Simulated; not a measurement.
# Te3Pt2: the cost of one run

Program: an electronic-structure code. Level of theory: DFT PBE, scalar-relativistic, plane waves, PAW. These are calculated values, not measurements.

## (1) The structure to begin with

The structure is trigonal, space group R-3m (No. 166). Conventional cell: a = 4.003 Å, b = 4.003 Å, c = 50.890 Å, α = 90.00°, β = 90.00°, γ = 120.00°. Te (site symmetry 3m) has 3 Pt at 2.72 Å as nearest neighbours. Te (site symmetry 3m) has 3 Pt at 2.62 Å as nearest neighbours. Around Pt (site symmetry 3m) lie 3 Pt at 2.70 Å and 3 Te at 2.72 Å. Pt (site symmetry 3m) is surrounded by 6 Te at 2.62 to 2.72 Å.

Structure file:

```
Te Pt
1.0
     2.00150    1.15557   16.96333
    -2.00150    1.15557   16.96333
     0.00000   -2.31113   16.96333
Te Pt
6 4
Direct
  0.14500 0.14500 0.14500
  0.85500 0.85500 0.85500
  0.04200 0.04200 0.04200
  0.95800 0.95800 0.95800
  0.24100 0.24100 0.24100
  0.75900 0.75900 0.75900
  0.34700 0.34700 0.34700
  0.65300 0.65300 0.65300
  0.45000 0.45000 0.45000
  0.55000 0.55000 0.55000
```

The start is a polymorph listed in a database, not an invented cell.

## (2) The guess as it stands, on a coarse mesh

Input file input.yaml:

```yaml
crystal:
  lattice:
    - [2.00150009, 1.15556661, 16.96332932]
    - [-2.00150009, 1.15556661, 16.96332932]
    - [0.0, -2.31113323, 16.96332932]
  atoms:
    - { symbol: Te, position: [0.145, 0.145, 0.145] }
    - { symbol: Te, position: [0.855, 0.855, 0.855] }
    - { symbol: Te, position: [0.042, 0.042, 0.042] }
    - { symbol: Te, position: [0.958, 0.958, 0.958] }
    - { symbol: Te, position: [0.241, 0.241, 0.241] }
    - { symbol: Te, position: [0.759, 0.759, 0.759] }
    - { symbol: Pt, position: [0.347, 0.347, 0.347] }
    - { symbol: Pt, position: [0.653, 0.653, 0.653] }
    - { symbol: Pt, position: [0.44999999, 0.44999999, 0.44999999] }
    - { symbol: Pt, position: [0.55000001, 0.55000001, 0.55000001] }
basis:
  ecutwfc: 420
kpoints:
  mp_grid: { grid: [6, 6, 6] }
hamiltonian:
  xc: pbe
scf:
  occupations: { method: gaussian, width: 0.1 }
  lower_state_search: "off"
output:
  forces: true
  stress: true
  eigenvalues: true
```

Started as:

```
$ dft run input.yaml --threads 4 --pin off --max-ram 8192MiB --backend cpu --events-out ev --progress --plain --runs-dir out
```

Q: Estimate wall time and peak memory on 4 threads of Intel Xeon at 2.50GHz (Skylake/Cascade Lake), shared host.

About 48 s, with a peak of 1.1 GiB.
